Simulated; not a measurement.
**BeBH (singlet): one geometry, many settings at distance B1–Be2 = 1.866 Å**

What do other methods and options give for BeBH (singlet) at this geometry, and how long do they take?

Computed with an electronic-structure code, Gaussian basis. Level: the settings change from run to run.

52 further runs of the same task are left out: 33 for a known fault of the program, 13 that didn't finish, 6 set aside as unsound or not needed. Runs told in other sessions of the task aren't counted.

### 1 The system

The geometry derives from a PBE0/def2-TZVP stationary point (not a proven minimum). One bond is set to the value named and the two fragments are kept rigid.

3 atoms, charge 0, spin multiplicity 1.

Atoms are counted from 1 here; the program's logs count them from 0.

Bond lengths: B1–Be2 1.866 Å, Be2–H3 1.345 Å. Angles: B1–Be2–H3 180.0°.

### 2 NEVPT4(SD)(6,3)/STO-3G

File in.yaml:

```yaml
crystal:
  periodic: [false, false, false]
  atoms:
    - {symbol: B, position_ang: [0.000000, 0.000000, 1.692226]}
    - {symbol: Be, position_ang: [0.000000, 0.000000, -0.173774]}
    - {symbol: H, position_ang: [0.000000, 0.000000, -1.518453]}
basis:
  gaussian: {orbitals: STO-3G, fitting: {mean_field: def2-universal-jkfit}}
correlation: {method: fic_nevpt4_sd, electrons: outside_noble_gas, active_space: {window: {electrons: 6, orbitals: 3}}}
```

Command:

```sh
dft run in.yaml --threads 1 --pin off --events-out ev --progress --plain --max-ram 2393MiB
```

What it wrote:

```text
Functional definition: HF
  name "HF"
  cite "Fock, Z. Phys. 61, 126 (1930) doi:10.1007/BF01340294"
  parent pbe
  exchange = exact_x
  correlation = 0
144 factors; integrals over basis functions are off by at most 5.9e-3 eV
mean field evaluation 1: about -1064.0437 eV, gradient 1.3e1 eV
mean field evaluation 2: about -1065.2862 eV, gradient 3.6e0 eV
mean field evaluation 4: about -1065.3881 eV, gradient 6.9e-2 eV
mean field evaluation 8: about -1062.2324 eV, gradient 3.8e0 eV
mean field evaluation 16: about -1065.3858 eV, gradient 5.5e-1 eV
mean field -1065.38815866 eV, -39.1522926848 hartree, gradient 7.7e-7 eV, S^2 0.000000; 3 other end points of the search recorded, 0 dependent functions left out; unrestricted orbitals would lower it
reference -1065.38815866 eV, -39.1522926848 hartree; 5, 5 occupied and 6, 6 virtual orbitals, 144 factors
state -1065.38815866 eV, -39.1522926848 hartree
state -1065.38815866 eV, -39.1522926848 hartree; corrected -1067.00034791 eV, -39.2115395467 hartree
Total energy: -1067.00034791 eV, -39.2115395467 hartree
```

Wall time 0.18 s (1 thread of Intel Xeon at 2.60GHz, shared host).

From the report: 1 determinant; active occupations 2.00, 2.00, 2.00.

### 3 MRCISD+Q(4,4)/cc-pVDZ

File in.yaml:

```yaml
crystal:
  periodic: [false, false, false]
  atoms:
    - {symbol: B, position_ang: [0.000000, 0.000000, 1.692226]}
    - {symbol: Be, position_ang: [0.000000, 0.000000, -0.173774]}
    - {symbol: H, position_ang: [0.000000, 0.000000, -1.518453]}
basis:
  gaussian: {orbitals: cc-pVDZ}
correlation: {method: fic_mrcisd_q, electrons: outside_noble_gas, active_space: {window: {electrons: 4, orbitals: 4}}}
```

Launched as before.

What it wrote, shortened:

```text
Functional definition: HF
  name "HF"
  cite "Fock, Z. Phys. 61, 126 (1930) doi:10.1007/BF01340294"
  parent pbe
[...]
305 factors; integrals over basis functions are off by at most 1.3e-3 eV
[...]
mean field -1080.83616004 eV, -39.7199962646 hartree, gradient 2.5e-6 eV, S^2 0.000000; 5 other end points of the search recorded, 0 dependent functions left out; unrestricted orbitals would lower it
reference -1080.83616004 eV, -39.7199962646 hartree; 5, 5 occupied and 28, 28 virtual orbitals, 305 factors
state -1081.88862756 eV, -39.7586737323 hartree
contracted CI cycle   1: correlation 0.00000000 eV, 0.0000000000 hartree, residual 1.04e1 eV
contracted CI cycle   2: correlation -2.20586846 eV, -0.0810641709 hartree, residual 2.21e0 eV
contracted CI cycle   3: correlation -2.30827194 eV, -0.0848274292 hartree, residual 6.31e-1 eV
contracted CI cycle   4: correlation -2.31919944 eV, -0.0852290076 hartree, residual 2.45e-1 eV
contracted CI cycle   5: correlation -2.32064486 eV, -0.0852821257 hartree, residual 1.12e-1 eV
contracted CI cycle   6: correlation -2.32096117 eV, -0.0852937499 hartree, residual 5.39e-2 eV
contracted CI cycle   7: correlation -2.32102999 eV, -0.0852962789 hartree, residual 1.85e-2 eV
contracted CI cycle   8: correlation -2.32103850 eV, -0.0852965917 hartree, residual 7.80e-3 eV
contracted CI cycle   9: correlation -2.32103990 eV, -0.0852966429 hartree, residual 3.08e-3 eV
contracted CI cycle  10: correlation -2.32104014 eV, -0.0852966521 hartree, residual 1.42e-3 eV
contracted CI cycle  11: correlation -2.32104020 eV, -0.0852966539 hartree, residual 6.12e-4 eV
state -1081.88862756 eV, -39.7586737323 hartree; corrected -1084.36088652 eV, -39.8495275735 hartree
Total energy: -1084.36088652 eV, -39.8495275735 hartree
```

It took 0.78 s on 1 thread of Intel Xeon at 2.60GHz, shared host.

From the report: 10 determinants; active occupations 2.00, 1.84, 0.08, 0.08.

### 4 CCSD(T) on UHF/cc-pVDZ

Changes to in.yaml since step 3:

```diff
@@ -8,2 +8,6 @@
   gaussian: {orbitals: cc-pVDZ}
-correlation: {method: fic_mrcisd_q, electrons: outside_noble_gas, active_space: {window: {electrons: 4, orbitals: 4}}}
+magnetization: {spin_polarized: true, initial_magnetization: 0}
+correlation: {method: ccsd_t, electrons: valence, diis_vectors: 12}
+accuracy: high
+scf: {lower_state_search: full}
+output: {forces: true}
```

The command is unchanged.

What it wrote, shortened:

```text
Functional definition: HF
  name "HF"
  cite "Fock, Z. Phys. 61, 126 (1930) doi:10.1007/BF01340294"
  parent pbe
[...]
634 factors; integrals over basis functions are off by at most 3.1e-9 eV
[...]
mean field -1081.53222955 eV, -39.7455763471 hartree, gradient 1.8e-8 eV, S^2 0.903743; 24 other end points of the search recorded, 0 dependent functions left out
determinant -1081.53222955 eV, -39.7455763471 hartree, with singles and doubles -1084.40950914 eV, -39.8513144216 hartree
determinant -1081.21301601 eV, -39.7338454659 hartree, with singles and doubles -1084.19021999 eV, -39.8432556942 hartree
determinant -1079.70414347 eV, -39.6783954229 hartree, with singles and doubles -1082.88638044 eV, -39.7953404744 hartree
determinant -1081.53222955 eV, -39.7455763471 hartree, with singles and doubles -1084.39617659 eV, -39.8508244595 hartree
[...]
determinant -1078.56720493 eV, -39.6366137020 hartree, with singles and doubles -1082.13264633 eV, -39.7676412568 hartree
1 core orbitals not correlated: weight in the atoms' cores, before any rotation towards them, 1.000 or more for the frozen orbitals, at most 0.000 for the correlated occupied ones
reference -1081.53222955 eV, -39.7455763471 hartree; 4, 4 occupied and 28, 28 virtual orbitals, 634 factors
second order -1.99200337 eV of doubles, -0.00000000 eV of singles
cycle   1  -2.86394627 eV  change    7.7e-7 eV  update   6.6e-6
[...]
cycle  29  -2.86394252 eV  change   4.9e-10 eV  update  7.3e-10
perturbative correction -0.06624238 eV, -0.0024343624 hartree
[...]
Total energy: -1084.46241445 eV, -39.8532586560 hartree
Atom 0 at     0.000000     0.000000     1.692226 Å, force     0.000000     0.000000     0.722521 eV/Å
Atom 1 at     0.000000     0.000000    -0.173774 Å, force    -0.000000    -0.000000    -0.767338 eV/Å
Atom 2 at     0.000000     0.000000    -1.518453 Å, force    -0.000000     0.000000     0.044816 eV/Å
Dipole moment:    -0.000000    -0.000000    -0.110025 e Å
```

Run time: 8 s. Hardware: 1 thread of Intel Xeon at 2.60GHz, shared host.

From the report: ⟨S²⟩ of the determinant 0.904 (pure singlet: 0.00); correlation -2.9302 eV; T1 0.034; largest double amplitude 0.07. The determinant of CCSD(T) (⟨S²⟩ 0.90) is far from a pure spin state, so its energy mixes those of several spin states; high orders of coupled cluster remove much of that, low ones don't.

### 5 BCCD on UHF/aug-cc-pVDZ

File in.yaml:

```yaml
crystal:
  periodic: [false, false, false]
  atoms:
    - {symbol: B, position_ang: [0.000000, 0.000000, 1.692226]}
    - {symbol: Be, position_ang: [0.000000, 0.000000, -0.173774]}
    - {symbol: H, position_ang: [0.000000, 0.000000, -1.518453]}
basis:
  gaussian: {orbitals: aug-cc-pVDZ, point_charges: [{charge: 1.00, position_ang: [3.088, 0.092, 0.942]}]}
magnetization: {spin_polarized: true, initial_magnetization: 0}
correlation: {method: bccd, electrons: valence}
```

Same command.

What it wrote, shortened:

```text
Functional definition: HF
  name "HF"
  cite "Fock, Z. Phys. 61, 126 (1930) doi:10.1007/BF01340294"
  parent pbe
[...]
523 factors; integrals over basis functions are off by at most 9.6e-4 eV
[...]
mean field -1082.11400398 eV, -39.7669561632 hartree, gradient 1.7e-6 eV, S^2 1.026583; 17 other end points of the search recorded, 0 dependent functions left out
determinant -1082.11400398 eV, -39.7669561632 hartree, with singles and doubles -1085.02793355 eV, -39.8740410997 hartree
determinant -1081.09420318 eV, -39.7294791749 hartree, with singles and doubles -1084.17925377 eV, -39.8428526929 hartree
determinant -1080.74274014 eV, -39.7165631463 hartree, with singles and doubles -1084.36133977 eV, -39.8495442299 hartree
determinant -1080.51422358 eV, -39.7081653179 hartree, with singles and doubles -1083.69157745 eV, -39.8249309187 hartree
determinant -1080.03607181 eV, -39.6905935642 hartree, with singles and doubles -1083.85850019 eV, -39.8310652162 hartree
1 core orbitals not correlated: weight in the atoms' cores, before any rotation towards them, 1.000 or more for the frozen orbitals, at most 0.000 for the correlated occupied ones
reference -1082.11400398 eV, -39.7669561632 hartree; 4, 4 occupied and 50, 50 virtual orbitals, 523 factors
second order -2.01511181 eV of doubles, -0.00000000 eV of singles
cycle   1  -2.88547245 eV  change   -1.4e-1 eV  update   2.2e-2
[...]
cycle  30  -2.93140167 eV  change    1.4e-6 eV  update   3.7e-6
WARN: the results are in doubt because among natural orbitals full CI differs from the method by +0.568 eV
Total energy: -1085.04540565 eV, -39.8746831875 hartree
In doubt: among natural orbitals full CI differs from the method by +0.568 eV
```

It took 8 s on 1 thread of Intel Xeon at 2.60GHz, shared host.

From the report: ⟨S²⟩ of the determinant 1.027 (pure singlet: 0.00); correlation -2.9314 eV; largest double amplitude 0.18. The determinant of BCCD (⟨S²⟩ 1.03) is far from a pure spin state, so its energy mixes those of several spin states; that is harmless only where they are near-degenerate. The program marks this result as in doubt; its last lines say why.

### 6 CCSDT/cc-pVDZ

File in.yaml:

```yaml
crystal:
  periodic: [false, false, false]
  atoms:
    - {symbol: B, position_ang: [0.000000, 0.000000, 1.692226]}
    - {symbol: Be, position_ang: [0.000000, 0.000000, -0.173774]}
    - {symbol: H, position_ang: [0.000000, 0.000000, -1.518453]}
basis:
  gaussian: {orbitals: cc-pVDZ}
magnetization: {spin_polarized: true, initial_magnetization: 0}
hamiltonian: {xc: {name: PBE}}
correlation: {method: ccsdt, electrons: all, diis_vectors: 4}
```

Launched as before.

What it wrote, shortened:

```text
Functional definition: PBE
  name "PBE"
  cite "Perdew, Burke & Ernzerhof, Phys. Rev. Lett. 77, 3865 (1996) doi:10.1103/PhysRevLett.77.3865"
  parent pbe
[...]
572 factors; integrals over basis functions are off by at most 2.5e-7 eV
[...]
mean field -1086.03586227 eV, -39.9110817969 hartree, gradient 2.2e-6 eV, S^2 0.874798; 19 other end points of the search recorded, 0 dependent functions left out
reference -1081.27403750 eV, -39.7360879644 hartree; 5, 5 occupied and 28, 28 virtual orbitals, 572 factors
second order -2.18240239 eV of doubles, -0.17585840 eV of singles
cycle   1  -2.85991811 eV  change   -5.0e-1 eV  update   6.6e-2
[...]
cycle  63  -3.36595375 eV  change   -1.4e-7 eV  update   3.1e-7
WARN: the results are in doubt because among natural orbitals full CI differs from the method by +0.521 eV
Total energy: -1084.63999125 eV, -39.8597844830 hartree
In doubt: among natural orbitals full CI differs from the method by +0.521 eV
```

Wall time 31 s (1 thread of Intel Xeon at 2.60GHz, shared host).

From the report: ⟨S²⟩ of the determinant 0.875 (pure singlet: 0.00); correlation -3.3660 eV; T1 0.091; largest double amplitude 0.61. The determinant of CCSDT (⟨S²⟩ 0.87) is far from a pure spin state, so its energy mixes those of several spin states; high orders of coupled cluster remove much of that, low ones don't. The orbitals are Kohn-Sham ones, so correlation energy and T1 don't compare with those on Hartree-Fock orbitals. The program marks this result as in doubt; its last lines say why.

### 7 The runs in one table

Where basis and cores are those of an earlier FCI/cc-pVDZ run (-1084.3623 eV), and the records show the same count of frozen orbitals and kind of state, the miss against it is given; a blank cell means that this couldn't be shown. † marks a result that the program doubts.

```csv
level,correlated,functions,energy (eV),from FCI (meV),time
"NEVPT4(SD)(6,3)/STO-3G",outside noble gas,11,-1067.0003,,0.18 s
"MRCISD+Q(4,4)/cc-pVDZ",outside noble gas,33,-1084.3609,1.4,0.78 s
CCSD(T) on UHF/cc-pVDZ,valence,33,-1084.4624,,8 s
BCCD on UHF/aug-cc-pVDZ (beside a point charge) †,valence,55,-1085.0454,,8 s
CCSDT/cc-pVDZ (on PBE orbitals) †,all,33,-1084.6400,,31 s
```

### 8 What came out

```
quantity                                    value
    runs                                        5
quickest           NEVPT4(SD)(6,3)/STO-3G, 0.18 s
 slowest  CCSDT/cc-pVDZ (on PBE orbitals) †, 31 s
```

In words: Total energies in different bases, with other cores or another treatment of relativity can't be set against each other. CCSDT/cc-pVDZ (on PBE orbitals) † took 170 times as long as NEVPT4(SD)(6,3)/STO-3G; the jobs differ in more than the method.
